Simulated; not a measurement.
# BrClF₂Hf: a spread of methods and bases

Aim: run BrClF₂Hf under a spread of inputs, and see what each costs and gives.

The runs use an electronic-structure code, Gaussian basis; the settings change from run to run.

**1. The relaxed structure**

An earlier PBE0-D4 in a triple-zeta def2 set relaxation fixed the geometry. Hf takes a core potential in def2 sets; no spin-orbit term is included.

SMILES `[F][Hf]([F])([Cl])[Br]`, 5 atoms, charge 0, spin multiplicity 1.

Atoms are counted from 1 here; the program's logs count them from 0.

Bond lengths: F1–Hf2 1.884 Å, Hf2–F3 1.884 Å, Hf2–Cl4 2.329 Å, Hf2–Br5 2.488 Å. Angles: F1–Hf2–F3 108.1°, F1–Hf2–Cl4 109.3°, F1–Hf2–Br5 109.6°, F3–Hf2–Cl4 109.3°, F3–Hf2–Br5 109.6°, Cl4–Hf2–Br5 110.8°.

**2. SPW92/def2-TZVP**

Options: the search for lower states set to off.

File in.yaml:

```yaml
crystal:
  periodic: [false, false, false]
  atoms:
    - {symbol: F, position_ang: [0.285707, -0.638869, 1.815928]}
    - {symbol: Hf, position_ang: [0.069729, -0.097353, 0.023953]}
    - {symbol: F, position_ang: [1.417580, -0.921157, -1.003529]}
    - {symbol: Cl, position_ang: [-2.016664, -0.791511, -0.744062]}
    - {symbol: Br, position_ang: [0.293448, 2.375187, -0.133691]}
basis:
  gaussian: {orbitals: def2-TZVP}
hamiltonian: {xc: {name: SPW92}}
scf: {lower_state_search: off}
output: {forces: true}
```

The run is started by

```console
dft run in.yaml --threads 4 --pin off --events-out ev --progress --plain --max-ram 10444MiB
```

Log:

```text
Functional definition: SPW92
  name "SPW92"
  cite "Dirac, Proc. Camb. Phil. Soc. 26, 376 (1930) doi:10.1017/S0305004100016108"
  cite "Slater, Phys. Rev. 81, 385 (1951) doi:10.1103/PhysRev.81.385"
  cite "Perdew & Wang, Phys. Rev. B 45, 13244 (1992) doi:10.1103/PhysRevB.45.13244"
  exchange = slater_x
  correlation = pw_c
these checks for a lower state are left out or cut short: stability, starts, cluster_reference, orbital_swaps, neighbouring_geometries, increment
1289 factors; their error is unknown
mean field evaluation 1: about -89142.5098 eV, gradient 5.5e1 eV
mean field evaluation 2: about -89090.9458 eV, gradient 1.9e2 eV
mean field evaluation 4: about -89146.8080 eV, gradient 9.3e0 eV
mean field evaluation 8: about -89147.0048 eV, gradient 1.9e-1 eV
mean field evaluation 16: about -89146.9762 eV, gradient 1.7e-4 eV
mean field -89146.97616872 eV, -3276.0909482096 hartree, gradient 3.8e-6 eV, S^2 0.000000; 0 other end points of the search recorded, 0 dependent functions left out
the calculation of the forces begins
reference -89146.97621077 eV, -3276.0909497549 hartree; 41, 41 occupied and 146, 146 virtual orbitals, 1289 factors
Total energy: -89146.97621077 eV, -3276.0909497549 hartree
Atom 0 at     0.285707    -0.638869     1.815928 Å, force    -0.019066     0.045789    -0.146476 eV/Å
Atom 1 at     0.069729    -0.097353     0.023953 Å, force    -0.068717     0.096763    -0.037133 eV/Å
Atom 2 at     1.417580    -0.921157    -1.003529 Å, force    -0.111111     0.068780     0.082714 eV/Å
Atom 3 at    -2.016664    -0.791511    -0.744062 Å, force     0.226890     0.077994     0.083227 eV/Å
Atom 4 at     0.293448     2.375187    -0.133691 Å, force    -0.027996    -0.289326     0.017668 eV/Å
Dipole moment:    -0.014202     0.028259    -0.008563 e Å
Checks for a lower state left out: stability, starts, cluster_reference, orbital_swaps, neighbouring_geometries, increment
```

It took 1.4 s on 4 threads of Intel Xeon Platinum 8259CL at 2.50GHz, shared host; peak memory 0.25 GiB.

Largest force 0.291 eV/Å, dipole 0.16 D.

**3. B3LYP5/def2-SVP**

This run has the search for lower states set to light.

Edit in.yaml of step 2 so:

```diff
@@ -9,5 +9,5 @@
 basis:
-  gaussian: {orbitals: def2-TZVP}
-hamiltonian: {xc: {name: SPW92}}
-scf: {lower_state_search: off}
+  gaussian: {orbitals: def2-SVP}
+hamiltonian: {xc: {name: B3LYP5}}
+scf: {lower_state_search: light}
 output: {forces: true}
```

Launched as before.

Log, shortened:

```text
Functional definition: B3LYP5
  name "B3LYP5"
  cite "Stephens, Devlin, Chabalowski & Frisch, J. Phys. Chem. 98, 11623 (1994) doi:10.1021/j100096a001"
  cite "Becke, Phys. Rev. A 38, 3098 (1988) doi:10.1103/PhysRevA.38.3098"
  cite "Lee, Yang & Parr, Phys. Rev. B 37, 785 (1988) doi:10.1103/PhysRevB.37.785"
  cite "Vosko, Wilk & Nusair, Can. J. Phys. 58, 1200 (1980) doi:10.1139/p80-159"
[...]
1037 factors; integrals over basis functions are off by at most 7.4e-4 eV
[...]
mean field -89294.71273389 eV, -3281.5201668404 hartree, gradient 6.2e-5 eV, S^2 0.000000; 0 other end points of the search recorded, 0 dependent functions left out
[...]
reference -89294.71302735 eV, -3281.5201776246 hartree; 41, 41 occupied and 69, 69 virtual orbitals, 1037 factors
Total energy: -89294.71302735 eV, -3281.5201776246 hartree
Atom 0 at     0.285707    -0.638869     1.815928 Å, force     0.070394    -0.162059     0.547717 eV/Å
Atom 1 at     0.069729    -0.097353     0.023953 Å, force    -0.132560     0.233234    -0.076464 eV/Å
Atom 2 at     1.417580    -0.921157    -1.003529 Å, force     0.415357    -0.248053    -0.311681 eV/Å
Atom 3 at    -2.016664    -0.791511    -0.744062 Å, force    -0.390055    -0.134791    -0.143125 eV/Å
Atom 4 at     0.293448     2.375187    -0.133691 Å, force     0.036863     0.311669    -0.016447 eV/Å
Dipole moment:    -0.008960     0.018989    -0.005537 e Å
```

Run time: 2.2 s. Hardware: 4 threads of Intel Xeon Platinum 8259CL at 2.50GHz, shared host; peak memory 0.27 GiB.

Largest force 0.576 eV/Å, dipole 0.10 D.

**4. MP2/def2-SVP**

Edit in.yaml of step 3 so:

```diff
@@ -10,4 +10,4 @@
   gaussian: {orbitals: def2-SVP}
-hamiltonian: {xc: {name: B3LYP5}}
-scf: {lower_state_search: light}
+hamiltonian: {xc: {name: HF}}
+correlation: {method: mp2}
 output: {forces: true}
```

The command is unchanged.

Log, shortened:

```text
Functional definition: HF
  name "HF"
  cite "Fock, Z. Phys. 61, 126 (1930) doi:10.1007/BF01340294"
  parent pbe
[...]
1037 factors; integrals over basis functions are off by at most 7.4e-4 eV
[...]
mean field -89198.54892979 eV, -3277.9862122218 hartree, gradient 1.3e-6 eV, S^2 0.000000; 0 other end points of the search recorded, 0 dependent functions left out
16 core orbitals not correlated: weight in the atoms' cores, before any rotation towards them, 1.000 or more for the frozen orbitals, at most 0.000 for the correlated occupied ones
reference -89198.54892979 eV, -3277.9862122218 hartree; 25, 25 occupied and 69, 69 virtual orbitals, 1037 factors
second order -25.91939182 eV of doubles, -0.00000000 eV of singles
[...]
Total energy: -89224.46832161 eV, -3278.9387323023 hartree
Atom 0 at     0.285707    -0.638869     1.815928 Å, force     0.046655    -0.122302     0.403692 eV/Å
Atom 1 at     0.069729    -0.097353     0.023953 Å, force    -0.292051     0.281878    -0.145336 eV/Å
Atom 2 at     1.417580    -0.921157    -1.003529 Å, force     0.302145    -0.185980    -0.232833 eV/Å
Atom 3 at    -2.016664    -0.791511    -0.744062 Å, force    -0.058914    -0.018725    -0.021821 eV/Å
Atom 4 at     0.293448     2.375187    -0.133691 Å, force     0.002165     0.045130    -0.003703 eV/Å
Dipole moment:    -0.003940    -0.017540     0.000130 e Å
```

It took 2.9 s on 4 threads of Intel Xeon Platinum 8259CL at 2.50GHz, shared host; peak memory 0.28 GiB.

Largest force 0.431 eV/Å, dipole 0.09 D.

**5. wB97/def2-SVPD**

This run has a grid of angular degree 47, a point charge of 2.00 e beside it.

Edit in.yaml of step 4 so:

```diff
@@ -9,5 +9,4 @@
 basis:
-  gaussian: {orbitals: def2-SVP}
-hamiltonian: {xc: {name: HF}}
-correlation: {method: mp2}
+  gaussian: {orbitals: def2-SVPD, final_grid: {core_spheres: 20, valence_spheres: 16, degree: 47}, point_charges: [{charge: 2.00, position_ang: [4.740, -0.080, 0.264]}]}
+hamiltonian: {xc: {name: wB97}}
 output: {forces: true}
```

Launched as before.

Log, shortened:

```text
Functional definition: wB97
  name "wB97"
  cite "Chai & Head-Gordon, J. Chem. Phys. 128, 084106 (2008) doi:10.1063/1.2834918"
  cite "Becke, J. Chem. Phys. 107, 8554 (1997) doi:10.1063/1.475007"
[...]
  # The coefficients of nought are those of the uniform gas.
[...]
      + integral(e_c_pw_opposite_spin*poly(b97_u_opposite, 1, cos1, cos2, cos3, cos4))
1405 factors; their error is unknown
513 factors; integrals over basis functions are off by at most 4.0e-5 eV
[...]
mean field -89306.35109516 eV, -3281.9478687281 hartree, gradient 2.6e-5 eV, S^2 0.000000; 0 other end points of the search recorded, 0 dependent functions left out
[...]
reference -89306.35107699 eV, -3281.9478680605 hartree; 41, 41 occupied and 108, 108 virtual orbitals, 1405 factors
Total energy: -89306.35107699 eV, -3281.9478680605 hartree
Atom 0 at     0.285707    -0.638869     1.815928 Å, force     0.612651    -0.193891     0.613146 eV/Å
Atom 1 at     0.069729    -0.097353     0.023953 Å, force    -3.539816     0.792013    -0.029505 eV/Å
Atom 2 at     1.417580    -0.921157    -1.003529 Å, force     2.301488    -0.596912    -0.583111 eV/Å
Atom 3 at    -2.016664    -0.791511    -0.744062 Å, force     0.519004     0.147245     0.144196 eV/Å
Atom 4 at     0.293448     2.375187    -0.133691 Å, force     0.458072    -0.086687     0.043128 eV/Å
Dipole moment:    -0.747168     0.109501    -0.067300 e Å
```

Run time: 5.5 s. Hardware: 4 threads of Intel Xeon Platinum 8259CL at 2.50GHz, shared host; peak memory 0.37 GiB.

Largest force 3.627 eV/Å, dipole 3.64 D.

**6. RPBE/def2-TZVP**

This run has D3(BJ) dispersion.

Edit in.yaml of step 5 so:

```diff
@@ -9,4 +9,3 @@
 basis:
-  gaussian: {orbitals: def2-SVPD, final_grid: {core_spheres: 20, valence_spheres: 16, degree: 47}, point_charges: [{charge: 2.00, position_ang: [4.740, -0.080, 0.264]}]}
-hamiltonian: {xc: {name: wB97}}
-output: {forces: true}
+  gaussian: {orbitals: def2-TZVP}
+hamiltonian: {xc: {name: RPBE}, dispersion: d3bj}
```

Launched as before.

Log:

```text
Functional definition: RPBE
  name "RPBE"
  cite "Hammer, Hansen & Nørskov, Phys. Rev. B 59, 7413 (1999) doi:10.1103/PhysRevB.59.7413"
  cite "Perdew, Burke & Ernzerhof, Phys. Rev. Lett. 77, 3865 (1996) doi:10.1103/PhysRevLett.77.3865"
  parameter kappa = 0.804
  parameter beta = 0.06672455060314922
  exchange = rpbe_x(kappa = kappa, mu = beta*pi^2/3)
  correlation = pbe_c(beta = beta)
1289 factors; their error is unknown
mean field evaluation 1: about -89311.9394 eV, gradient 5.7e1 eV
mean field evaluation 2: about -89256.3212 eV, gradient 2.0e2 eV
mean field evaluation 4: about -89316.5308 eV, gradient 9.8e0 eV
mean field evaluation 8: about -89316.7619 eV, gradient 1.5e-1 eV
mean field evaluation 16: about -89316.7336 eV, gradient 2.3e-4 eV
mean field -89316.73355383 eV, -3282.3294170469 hartree, gradient 1.9e-5 eV, S^2 0.000000; 0 other end points of the search recorded, 0 dependent functions left out
reference -89316.73359865 eV, -3282.3294186939 hartree; 41, 41 occupied and 146, 146 virtual orbitals, 1289 factors
Total energy: -89318.00445163 eV, -3282.3761216797 hartree
```

Run time: 1.9 s. Hardware: 4 threads of Intel Xeon Platinum 8259CL at 2.50GHz, shared host; peak memory 0.26 GiB.

**7. B97/def2-mTZVPP**

Edit in.yaml of step 6 so:

```diff
@@ -9,3 +9,4 @@
 basis:
-  gaussian: {orbitals: def2-TZVP}
-hamiltonian: {xc: {name: RPBE}, dispersion: d3bj}
+  gaussian: {orbitals: def2-mTZVPP}
+hamiltonian: {xc: {name: B97}}
+output: {forces: true}
```

Same command.

Log, shortened:

```text
Functional definition: B97
  name "B97"
  cite "Becke, J. Chem. Phys. 107, 8554 (1997) doi:10.1063/1.475007"
[...]
      + integral(e_c_pw_opposite_spin*poly(b97_u_opposite, cos0, cos1, cos2))
1321 factors; their error is unknown
[...]
mean field -89314.09717584 eV, -3282.2325319427 hartree, gradient 1.9e-5 eV, S^2 0.000000; 0 other end points of the search recorded, 0 dependent functions left out
[...]
reference -89314.09719872 eV, -3282.2325327837 hartree; 41, 41 occupied and 106, 106 virtual orbitals, 1321 factors
Total energy: -89314.09719872 eV, -3282.2325327837 hartree
Atom 0 at     0.285707    -0.638869     1.815928 Å, force     0.057165    -0.129237     0.399945 eV/Å
Atom 1 at     0.069729    -0.097353     0.023953 Å, force    -0.003824     0.124596    -0.013893 eV/Å
Atom 2 at     1.417580    -0.921157    -1.003529 Å, force     0.306713    -0.191429    -0.221793 eV/Å
Atom 3 at    -2.016664    -0.791511    -0.744062 Å, force    -0.394920    -0.137994    -0.144762 eV/Å
Atom 4 at     0.293448     2.375187    -0.133691 Å, force     0.034866     0.334064    -0.019497 eV/Å
Dipole moment:     0.000241     0.008027    -0.000745 e Å
```

Run time: 6.5 s. Hardware: 4 threads of Intel Xeon Platinum 8259CL at 2.50GHz, shared host; peak memory 0.54 GiB.

Largest force 0.443 eV/Å, dipole 0.04 D.

**8. PBE0/def2-TZVPP**

Set apart from the defaults: a grid of angular degree 47, D3(BJ) with three-body dispersion, high accuracy, the search for lower states set to off.

Edit in.yaml of step 7 so:

```diff
@@ -9,4 +9,6 @@
 basis:
-  gaussian: {orbitals: def2-mTZVPP}
-hamiltonian: {xc: {name: B97}}
+  gaussian: {orbitals: def2-TZVPP, final_grid: {core_spheres: 20, valence_spheres: 16, degree: 47}}
+hamiltonian: {xc: {name: PBE0}, dispersion: d3bjatm}
+accuracy: high
+scf: {lower_state_search: off}
 output: {forces: true}
```

The command is unchanged.

Log, shortened:

```text
Functional definition: PBE0
  name "PBE0"
  cite "Adamo & Barone, J. Chem. Phys. 110, 6158 (1999) doi:10.1063/1.478522"
  cite "Perdew, Burke & Ernzerhof, Phys. Rev. Lett. 77, 3865 (1996) doi:10.1103/PhysRevLett.77.3865"
  parent pbe
[...]
3245 factors; integrals over basis functions are off by at most 1.3e-6 eV
[...]
mean field -89303.96657688 eV, -3281.8602392978 hartree, gradient 7.2e-8 eV, S^2 0.000000; 0 other end points of the search recorded, 0 dependent functions left out
[...]
reference -89303.96658025 eV, -3281.8602394217 hartree; 41, 41 occupied and 167, 167 virtual orbitals, 3245 factors
Total energy: -89304.08632302 eV, -3281.8646398872 hartree
Atom 0 at     0.285707    -0.638869     1.815928 Å, force    -0.009372     0.021819    -0.068326 eV/Å
Atom 1 at     0.069729    -0.097353     0.023953 Å, force     0.079164    -0.070567     0.038985 eV/Å
Atom 2 at     1.417580    -0.921157    -1.003529 Å, force    -0.052158     0.032529     0.038146 eV/Å
Atom 3 at    -2.016664    -0.791511    -0.744062 Å, force    -0.019053    -0.005450    -0.007150 eV/Å
Atom 4 at     0.293448     2.375187    -0.133691 Å, force     0.001419     0.021669    -0.001655 eV/Å
Dipole moment:    -0.010350     0.019751    -0.006170 e Å
Checks for a lower state left out: stability, starts, cluster_reference, orbital_swaps, neighbouring_geometries, increment
```

Run time: 15 s. Hardware: 4 threads of Intel Xeon Platinum 8259CL at 2.50GHz, shared host; peak memory 1 GiB.

Largest force 0.113 eV/Å, dipole 0.11 D.

**9. HSE06/def2-SVP**

This run has finite nuclei, relativity set to none, high accuracy.

Edit in.yaml of step 8 so:

```diff
@@ -9,6 +9,4 @@
 basis:
-  gaussian: {orbitals: def2-TZVPP, final_grid: {core_spheres: 20, valence_spheres: 16, degree: 47}}
-hamiltonian: {xc: {name: PBE0}, dispersion: d3bjatm}
+  gaussian: {orbitals: def2-SVP, nuclear_model: gaussian}
+hamiltonian: {xc: {name: HSE06}, pseudopotentials: {relativity: none}}
 accuracy: high
-scf: {lower_state_search: off}
-output: {forces: true}
```

The command is unchanged.

Log, shortened:

```text
Functional definition: HSE06
  name "HSE06"
  cite "Heyd, Scuseria & Ernzerhof, J. Chem. Phys. 118, 8207 (2003) doi:10.1063/1.1564060"
  cite "Krukau, Vydrov, Izmaylov & Scuseria, J. Chem. Phys. 125, 224106 (2006) doi:10.1063/1.2404663"
  cite "Heyd & Scuseria, J. Chem. Phys. 120, 7274 (2004) doi:10.1063/1.1668634"
  cite "Ernzerhof & Perdew, J. Chem. Phys. 109, 3313 (1998) doi:10.1063/1.476928"
  cite "Perdew, Burke & Ernzerhof, Phys. Rev. Lett. 77, 3865 (1996) doi:10.1103/PhysRevLett.77.3865"
  parent pbe
[...]
  # The whole range is PBE's own exchange, as in plane waves. The composition of these papers is wPBEh.
[...]
2151 factors; integrals over basis functions are off by at most 7.5e-9 eV
115 factors; integrals over basis functions are off by at most 1.1e-9 eV
[...]
mean field -89283.36724504 eV, -3281.1032278152 hartree, gradient 8.3e-8 eV, S^2 0.000000; 0 other end points of the search recorded, 0 dependent functions left out
reference -89283.36725044 eV, -3281.1032280137 hartree; 41, 41 occupied and 69, 69 virtual orbitals, 2151 factors
Total energy: -89283.36725044 eV, -3281.1032280137 hartree
```

It took 6.5 s on 4 threads of Intel Xeon Platinum 8259CL at 2.50GHz, shared host; peak memory 0.56 GiB.

**10. HSE06/def2-TZVPP**

Options: atoms shaken by 0.15 Å, a point charge of 1.00 e beside it, D3(BJ) dispersion, the search for lower states set to light.

File in.yaml:

```yaml
crystal:
  periodic: [false, false, false]
  atoms:
    - {symbol: F, position_ang: [0.325842, -0.743848, 1.878338]}
    - {symbol: Hf, position_ang: [0.085881, -0.147748, 0.040623]}
    - {symbol: F, position_ang: [1.253984, -1.038244, -0.855807]}
    - {symbol: Cl, position_ang: [-1.788318, -0.835235, -0.689244]}
    - {symbol: Br, position_ang: [0.164447, 2.325909, -0.122435]}
basis:
  gaussian: {orbitals: def2-TZVPP, point_charges: [{charge: 1.00, position_ang: [4.776, 0.442, -0.526]}]}
hamiltonian: {xc: {name: HSE06}, dispersion: d3bj}
scf: {lower_state_search: light}
output: {forces: true}
```

The command is unchanged.

Log, shortened:

```text
Functional definition: HSE06
  name "HSE06"
  cite "Heyd, Scuseria & Ernzerhof, J. Chem. Phys. 118, 8207 (2003) doi:10.1063/1.1564060"
  cite "Krukau, Vydrov, Izmaylov & Scuseria, J. Chem. Phys. 125, 224106 (2006) doi:10.1063/1.2404663"
  cite "Heyd & Scuseria, J. Chem. Phys. 120, 7274 (2004) doi:10.1063/1.1668634"
  cite "Ernzerhof & Perdew, J. Chem. Phys. 109, 3313 (1998) doi:10.1063/1.476928"
  cite "Perdew, Burke & Ernzerhof, Phys. Rev. Lett. 77, 3865 (1996) doi:10.1103/PhysRevLett.77.3865"
  parent pbe
[...]
  # The whole range is PBE's own exchange, as in plane waves. The composition of these papers is wPBEh.
[...]
1454 factors; their error is unknown
82 factors; integrals over basis functions are off by at most 4.5e-7 eV
[...]
mean field -89302.57460104 eV, -3281.8090851292 hartree, gradient 1.2e-5 eV, S^2 0.000000; 0 other end points of the search recorded, 0 dependent functions left out
[...]
reference -89302.57464558 eV, -3281.8090867660 hartree; 41, 41 occupied and 167, 167 virtual orbitals, 1454 factors
Total energy: -89302.69402714 eV, -3281.8134739572 hartree
Atom 0 at     0.325842    -0.743848     1.878338 Å, force     0.000406     0.404898    -1.127835 eV/Å
Atom 1 at     0.085881    -0.147748     0.040623 Å, force    -1.726730     4.207878     7.005904 eV/Å
Atom 2 at     1.253984    -1.038244    -0.855807 Å, force     5.576669    -3.541936    -4.042305 eV/Å
Atom 3 at    -1.788318    -0.835235    -0.689244 Å, force    -4.222878    -1.530510    -1.647365 eV/Å
Atom 4 at     0.164447     2.325909    -0.122435 Å, force     0.372012     0.461175    -0.175956 eV/Å
Dipole moment:    -0.355620    -0.085882    -0.234761 e Å
```

It took 6.5 s on 4 threads of Intel Xeon Platinum 8259CL at 2.50GHz, shared host; peak memory 0.72 GiB.

Largest force 8.353 eV/Å, dipole 2.09 D.

**11. The runs in one table**

```tsv
level	charge	multiplicity	geometry	functions	energy (eV)	time
SPW92/def2-TZVP	0	1	relaxed	187	-89146.976	1.4 s
B3LYP5/def2-SVP	0	1	relaxed	110	-89294.713	2.2 s
MP2/def2-SVP	0	1	relaxed	110	-89224.468	2.9 s
wB97/def2-SVPD	0	1	relaxed, point charge	149	-89306.351	5.5 s
RPBE/def2-TZVP	0	1	relaxed	187	-89318.004	1.9 s
B97/def2-mTZVPP	0	1	relaxed	147	-89314.097	6.5 s
PBE0/def2-TZVPP	0	1	relaxed	208	-89304.086	15 s
HSE06/def2-SVP	0	1	relaxed	110	-89283.367	6.5 s
HSE06/def2-TZVPP	0	1	shaken, point charge	208	-89302.694	6.5 s
```

**12. Results**

```
                                         quantity                   value
                                             runs                       9
                                         quickest  SPW92/def2-TZVP, 1.4 s
                                          slowest   PBE0/def2-TZVPP, 15 s
spread of total energies, same state and geometry                171.0 eV
                  dipole, same state and geometry          0.04 to 0.16 D
```

PBE0/def2-TZVPP took 11 times as long as SPW92/def2-TZVP. The jobs differ in tasks and options as well as level. The totals spread over 171 eV; they can't be compared across methods or bases. At the PBE0-D4/def2-TZVP geometry and in the same state, runs without warnings or point charges leave forces up to 0.58 eV/Å (B3LYP5/def2-SVP).
